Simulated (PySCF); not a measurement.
# From one method to the next for Ga2

Starting from one script, swap the method and compare what comes out for Ga2.

The runs use PySCF 2.14.0; each script names its method and basis.

1 further run of the same task is left out (it didn't finish).

**1. The starting structure**

Ga2: 2 atoms, charge 0, spin multiplicity 1.

Bond lengths: Ga1–Ga2 2.410 Å.

**2. Base script**

input.py reads:

```python
from pyscf import gto, scf, mp

mol = gto.M(
    atom='Ga 0 0 0; Ga 0 0 2.41',
    basis='pcseg-1',
    charge=0,
    spin=0,
    verbose=4,
)
mf = scf.UHF(mol)
mf.kernel()
mp.MP2(mf, frozen=18).kernel()
mf.dip_moment()
print('orbital energies (hartree):', [e[max(0, n-3):n+3].round(4) for e, n in zip(mf.mo_energy, mol.nelec)])
```

Started as:

```sh
$ OMP_NUM_THREADS=1 python input.py
```

The log of this run is left out.

Base result: E(SCF) = -3845.933223 Eh, 11 cycles, E(MP2) − E(SCF) = -0.11134 Eh, ⟨S²⟩ = 1.018, μ = 0.00 D (of the SCF density).

⟨S²⟩ = 1.02 against 0.00 for a pure state: the determinant is spin-contaminated. The bond length is a typed value, not an optimised one.

**3. Tpssh (UKS)**

Edit 1 changes functional: none (Hartree–Fock) → tpssh; SCF type: UHF → UKS; step after the SCF: mp2 → analyze.

input.py reads:

```python
from pyscf import gto, dft

mol = gto.M(
    atom='Ga 0 0 0; Ga 0 0 2.41',
    basis='pcseg-1',
    charge=0,
    spin=0,
    verbose=4,
)
mf = dft.UKS(mol, xc='tpssh')
mf.kernel()
mf.analyze()
print('orbital energies (hartree):', [e[max(0, n-3):n+3].round(4) for e, n in zip(mf.mo_energy, mol.nelec)])
```

Started as:

```sh
$ OMP_NUM_THREADS=1 python input.py
```

The log of the run:

```text
PySCF version 2.14.0

[INPUT] verbose = 4
[INPUT] num. atoms = 2
[INPUT] num. electrons = 62
[INPUT] charge = 0
[INPUT] spin (= nelec alpha-beta = 2S) = 0
[INPUT] symmetry False subgroup None
[INPUT] Mole.unit = angstrom
[INPUT] Symbol           X                Y                Z      unit          X                Y                Z       unit  Magmom
[INPUT]  1 Ga     0.000000000000   0.000000000000   0.000000000000 AA    0.000000000000   0.000000000000   0.000000000000 Bohr   0.0
[INPUT]  2 Ga     0.000000000000   0.000000000000   2.410000000000 AA    0.000000000000   0.000000000000   4.554239960202 Bohr   0.0

nuclear repulsion = 211.012157549427
number of shells = 6
number of NR pGTOs = 164
number of NR cGTOs = 54
basis = pcseg-1
ecp = {}

******** <class 'pyscf.dft.uks.UKS'> ********
method = UKS
initial guess = minao
damping factor = 0
level_shift factor = 0
DIIS = <class 'pyscf.scf.diis.CDIIS'>
diis_start_cycle = 1
diis_space = 8
diis_damp = 0
SCF conv_tol = 1e-09
SCF conv_tol_grad = None
SCF max_cycles = 50
direct_scf = True
direct_scf_tol = 1e-13
number electrons alpha = 31  beta = 31
XC library pyscf.dft.libxc version 7.0.0
    S. Lehtola, C. Steigemann, M. J.T. Oliveira, and M. A.L. Marques.,  SoftwareX 7, 1–5 (2018)
XC functionals = tpssh
    V. N. Staroverov, G. E. Scuseria, J. Tao, and J. P. Perdew.,  J. Chem. Phys. 119, 12129 (2003)
radial grids:
    Treutler-Ahlrichs [JCP 102, 346 (1995); DOI:10.1063/1.469408] (M4) radial grids

becke partition: Becke, JCP 88, 2547 (1988); DOI:10.1063/1.454033
pruning grids: <function nwchem_prune>
grids dens level: 3
symmetrized grids: False
atomic radii adjust function: <function treutler_atomic_radii_adjust>
small_rho_cutoff = 0
Set gradient conv threshold to 3.16228e-05
tot grids = 41808
init E= -3848.1619214215

[... the frontier-level lines of each cycle are left out ...]

cycle= 1 E= -3849.16586566507  delta_E=   -1  |g|= 0.12  |ddm|= 1.12
cycle= 2 E= -3849.1729799961  delta_E= -0.00711  |g|= 0.0631  |ddm|= 0.37
cycle= 3 E= -3849.175174771  delta_E= -0.00219  |g|= 0.00268  |ddm|= 0.136
cycle= 4 E= -3849.17519234438  delta_E= -1.76e-05  |g|= 0.00116  |ddm|= 0.013
cycle= 5 E= -3849.17519399179  delta_E= -1.65e-06  |g|= 0.000158  |ddm|= 0.0028
cycle= 6 E= -3849.1751940898  delta_E= -9.8e-08  |g|= 2.22e-05  |ddm|= 0.00093
cycle= 7 E= -3849.1751940932  delta_E= -3.4e-09  |g|= 2.27e-06  |ddm|= 0.000226
cycle= 8 E= -3849.17519409324  delta_E= -4.46e-11  |g|= 1.23e-06  |ddm|= 1.73e-05
Extra cycle  E= -3849.17519409328  delta_E= -3.55e-11  |g|= 1.18e-06  |ddm|= 1.3e-05
converged SCF energy = -3849.17519409328  <S^2> = 1.0062093  2S+1 = 2.2416149
**** SCF Summaries ****
Total Energy =                       -3849.175194093278606
Nuclear Repulsion Energy =             211.012157549427400
One-electron Energy =                -5788.157791023467325
Two-electron Energy =                 1727.970439380761718
Two-electron Coulomb Energy =         1877.894814776022486
DFT Exchange-Correlation Energy =     -149.924375395260853
**** MO energy ****
                             alpha | beta                alpha | beta
MO #1   energy= -372.192881663848  | -372.192881663395  occ= 1 | 1
MO #2   energy= -372.192849248023  | -372.19284924757   occ= 1 | 1
MO #3   energy= -45.6731716480862  | -45.6731716472869  occ= 1 | 1
MO #4   energy= -45.6731680936658  | -45.6731680928661  occ= 1 | 1
MO #5   energy= -40.4236379258621  | -40.4236379242021  occ= 1 | 1
MO #6   energy= -40.423609139093   | -40.4236091374329  occ= 1 | 1
MO #7   energy= -40.4233552884934  | -40.4233552886572  occ= 1 | 1
MO #8   energy= -40.4233510998486  | -40.4233511000126  occ= 1 | 1
MO #9   energy= -40.4226858387405  | -40.4226858374952  occ= 1 | 1
MO #10  energy= -40.4226816482819  | -40.4226816470369  occ= 1 | 1
MO #11  energy= -5.43126948810772  | -5.43126948632548  occ= 1 | 1
MO #12  energy= -5.43119401028149  | -5.4311940085219   occ= 1 | 1
MO #13  energy= -3.73166165260253  | -3.73166164964886  occ= 1 | 1
MO #14  energy= -3.73093231735684  | -3.73093231453164  occ= 1 | 1
MO #15  energy= -3.72785173463729  | -3.72785173421736  occ= 1 | 1
MO #16  energy= -3.72778984463269  | -3.72778984422986  occ= 1 | 1
MO #17  energy= -3.72625610828835  | -3.7262561058867   occ= 1 | 1
MO #18  energy= -3.72619609110911  | -3.72619608872129  occ= 1 | 1
MO #19  energy= -0.806920073565009 | -0.806920064650177 occ= 1 | 1
MO #20  energy= -0.800136942865831 | -0.800136939135296 occ= 1 | 1
MO #21  energy= -0.797925844713417 | -0.797925839541644 occ= 1 | 1
MO #22  energy= -0.792386795560698 | -0.792386794911357 occ= 1 | 1
MO #23  energy= -0.791498504514313 | -0.791498502887871 occ= 1 | 1
MO #24  energy= -0.791436742702913 | -0.791436741102991 occ= 1 | 1
MO #25  energy= -0.791099651665073 | -0.791099651344047 occ= 1 | 1
MO #26  energy= -0.790548610234405 | -0.790548608611453 occ= 1 | 1
MO #27  energy= -0.790425867503685 | -0.790425866097935 occ= 1 | 1
MO #28  energy= -0.788890498346505 | -0.788890497171358 occ= 1 | 1
MO #29  energy= -0.40763292142614  | -0.40763283897593  occ= 1 | 1
MO #30  energy= -0.282723900460213 | -0.282723982026261 occ= 1 | 1
MO #31  energy= -0.156431385967824 | -0.15643137045565  occ= 1 | 1
MO #32  energy= -0.122956965287269 | -0.122957011803103 occ= 0 | 0
MO #33  energy= -0.106305971161346 | -0.106305946944851 occ= 0 | 0
MO #34  energy= -0.0459514251495915 | -0.0459514645882847 occ= 0 | 0
MO #35  energy= -0.0219491371591789 | -0.0219491557830296 occ= 0 | 0
MO #36  energy= 0.0538379372486945 | 0.0538379227554651 occ= 0 | 0
MO #37  energy= 0.128948634422473  | 0.128948642389798  occ= 0 | 0
MO #38  energy= 0.196453189789888  | 0.19645320374855   occ= 0 | 0
MO #39  energy= 0.207227554985343  | 0.207227555345468  occ= 0 | 0
MO #40  energy= 0.208340938983198  | 0.208340947827559  occ= 0 | 0
MO #41  energy= 0.213795654097742  | 0.213795648962966  occ= 0 | 0
MO #42  energy= 0.214710307982397  | 0.214710352813795  occ= 0 | 0
MO #43  energy= 0.223851847770871  | 0.223851779041267  occ= 0 | 0
MO #44  energy= 0.282034280786657  | 0.282034249471597  occ= 0 | 0
MO #45  energy= 0.292117749387323  | 0.292117740792683  occ= 0 | 0
MO #46  energy= 0.292743470204285  | 0.292743474883368  occ= 0 | 0
MO #47  energy= 0.298250115410764  | 0.298250086564942  occ= 0 | 0
MO #48  energy= 0.303763470981595  | 0.303763470675709  occ= 0 | 0
MO #49  energy= 0.309245875545829  | 0.309245859988473  occ= 0 | 0
MO #50  energy= 0.310628905599575  | 0.310628899031973  occ= 0 | 0
MO #51  energy= 0.443049520138237  | 0.443049481327125  occ= 0 | 0
MO #52  energy= 0.45839067485527   | 0.458390655687074  occ= 0 | 0
MO #53  energy= 0.47734824071132   | 0.477348203677304  occ= 0 | 0
MO #54  energy= 0.666483887314082  | 0.666483891333799  occ= 0 | 0

To work with the spin densities directly, `use mulliken_meta_spin()` only printing them here.

 ** Mulliken spin pop alpha/beta on meta-lowdin orthogonal AOs **
 ** Mulliken Spin Density (per AO)  **
spin_pop of  0 Ga 1s       -0.00000
spin_pop of  0 Ga 2s       -0.00000
spin_pop of  0 Ga 3s       -0.00000
spin_pop of  0 Ga 4s       -0.00000
spin_pop of  0 Ga 5s        0.00000
spin_pop of  0 Ga 2px       0.00000
spin_pop of  0 Ga 2py      -0.00000
spin_pop of  0 Ga 2pz       0.00000
spin_pop of  0 Ga 3px       0.00001
spin_pop of  0 Ga 3py      -0.00001
spin_pop of  0 Ga 3pz       0.00000
spin_pop of  0 Ga 4px       0.29520
spin_pop of  0 Ga 4py      -0.29520
spin_pop of  0 Ga 4pz       0.00000
spin_pop of  0 Ga 5px       0.00001
spin_pop of  0 Ga 5py      -0.00001
spin_pop of  0 Ga 5pz       0.00000
spin_pop of  0 Ga 3dxy      0.00000
spin_pop of  0 Ga 3dyz      0.00001
spin_pop of  0 Ga 3dz^2    -0.00000
spin_pop of  0 Ga 3dxz     -0.00001
spin_pop of  0 Ga 3dx2-y2   -0.00000
spin_pop of  0 Ga 4dxy     -0.00000
spin_pop of  0 Ga 4dyz     -0.00194
spin_pop of  0 Ga 4dz^2     0.00000
spin_pop of  0 Ga 4dxz      0.00194
spin_pop of  0 Ga 4dx2-y2    0.00000
spin_pop of  1 Ga 1s       -0.00000
spin_pop of  1 Ga 2s       -0.00000
spin_pop of  1 Ga 3s       -0.00000
spin_pop of  1 Ga 4s       -0.00000
spin_pop of  1 Ga 5s        0.00000
spin_pop of  1 Ga 2px       0.00000
spin_pop of  1 Ga 2py      -0.00000
spin_pop of  1 Ga 2pz       0.00000
spin_pop of  1 Ga 3px       0.00001
spin_pop of  1 Ga 3py      -0.00001
spin_pop of  1 Ga 3pz       0.00000
spin_pop of  1 Ga 4px       0.29520
spin_pop of  1 Ga 4py      -0.29520
spin_pop of  1 Ga 4pz       0.00000
spin_pop of  1 Ga 5px       0.00001
spin_pop of  1 Ga 5py      -0.00001
spin_pop of  1 Ga 5pz       0.00000
spin_pop of  1 Ga 3dxy      0.00000
spin_pop of  1 Ga 3dyz      0.00001
spin_pop of  1 Ga 3dz^2    -0.00000
spin_pop of  1 Ga 3dxz     -0.00001
spin_pop of  1 Ga 3dx2-y2   -0.00000
spin_pop of  1 Ga 4dxy     -0.00000
spin_pop of  1 Ga 4dyz     -0.00194
spin_pop of  1 Ga 4dz^2     0.00000
spin_pop of  1 Ga 4dxz      0.00194
spin_pop of  1 Ga 4dx2-y2    0.00000
 ** Mulliken Spin Density (per atom)  **
spin density of  0 Ga =      0.00000
spin density of  1 Ga =     -0.00000
 ** Mulliken pop alpha/beta on meta-lowdin orthogonal AOs **
 ** Mulliken pop       alpha | beta **
pop of  0 Ga 1s        1.00000 | 1.00000
pop of  0 Ga 2s        0.99997 | 0.99997
pop of  0 Ga 3s        0.99950 | 0.99950
pop of  0 Ga 4s        0.82847 | 0.82847
pop of  0 Ga 5s        0.00132 | 0.00132
pop of  0 Ga 2px       1.00000 | 1.00000
pop of  0 Ga 2py       1.00000 | 1.00000
pop of  0 Ga 2pz       1.00000 | 1.00000
pop of  0 Ga 3px       0.99995 | 0.99994
pop of  0 Ga 3py       0.99994 | 0.99995
pop of  0 Ga 3pz       0.99994 | 0.99994
pop of  0 Ga 4px       0.39619 | 0.10099
pop of  0 Ga 4py       0.10099 | 0.39619
pop of  0 Ga 4pz       0.16834 | 0.16834
pop of  0 Ga 5px       0.00003 | 0.00003
pop of  0 Ga 5py       0.00003 | 0.00003
pop of  0 Ga 5pz       0.00114 | 0.00114
pop of  0 Ga 3dxy      0.99972 | 0.99972
pop of  0 Ga 3dyz      0.99954 | 0.99952
pop of  0 Ga 3dz^2     0.99930 | 0.99930
pop of  0 Ga 3dxz      0.99952 | 0.99954
pop of  0 Ga 3dx2-y2    0.99971 | 0.99971
pop of  0 Ga 4dxy      0.00078 | 0.00078
pop of  0 Ga 4dyz      0.00093 | 0.00287
pop of  0 Ga 4dz^2     0.00127 | 0.00127
pop of  0 Ga 4dxz      0.00287 | 0.00093
pop of  0 Ga 4dx2-y2    0.00056 | 0.00056
pop of  1 Ga 1s        1.00000 | 1.00000
pop of  1 Ga 2s        0.99997 | 0.99997
pop of  1 Ga 3s        0.99950 | 0.99950
pop of  1 Ga 4s        0.82847 | 0.82847
pop of  1 Ga 5s        0.00132 | 0.00132
pop of  1 Ga 2px       1.00000 | 1.00000
pop of  1 Ga 2py       1.00000 | 1.00000
pop of  1 Ga 2pz       1.00000 | 1.00000
pop of  1 Ga 3px       0.99995 | 0.99994
pop of  1 Ga 3py       0.99994 | 0.99995
pop of  1 Ga 3pz       0.99994 | 0.99994
pop of  1 Ga 4px       0.39619 | 0.10099
pop of  1 Ga 4py       0.10099 | 0.39619
pop of  1 Ga 4pz       0.16834 | 0.16834
pop of  1 Ga 5px       0.00003 | 0.00003
pop of  1 Ga 5py       0.00003 | 0.00003
pop of  1 Ga 5pz       0.00114 | 0.00114
pop of  1 Ga 3dxy      0.99972 | 0.99972
pop of  1 Ga 3dyz      0.99954 | 0.99952
pop of  1 Ga 3dz^2     0.99930 | 0.99930
pop of  1 Ga 3dxz      0.99952 | 0.99954
pop of  1 Ga 3dx2-y2    0.99971 | 0.99971
pop of  1 Ga 4dxy      0.00078 | 0.00078
pop of  1 Ga 4dyz      0.00093 | 0.00287
pop of  1 Ga 4dz^2     0.00127 | 0.00127
pop of  1 Ga 4dxz      0.00287 | 0.00093
pop of  1 Ga 4dx2-y2    0.00056 | 0.00056
In total            31.00000 | 31.00000
 ** Mulliken atomic charges   ( Nelec_alpha | Nelec_beta ) **
charge of  0Ga =      0.00000  (    15.50000     15.50000 )
charge of  1Ga =     -0.00000  (    15.50000     15.50000 )
Dipole moment(X, Y, Z, Debye):  0.00000, -0.00000, -0.00000
orbital energies (hartree): [array([-0.4076, -0.2827, -0.1564, -0.123 , -0.1063, -0.046 ]), array([-0.4076, -0.2827, -0.1564, -0.123 , -0.1063, -0.046 ])]
```

It took 8.3 s on 1 thread of Intel Xeon 6975P-C, shared host; peak memory 0.23 GiB.

Outcome: E(SCF) = -3849.175194 Eh, 8 cycles, ⟨S²⟩ = 1.006, μ = 0.00 D.

⟨S²⟩ = 1.01 against 0.00 for a pure state: the determinant is spin-contaminated.

(Continued in part 2 of 3.)
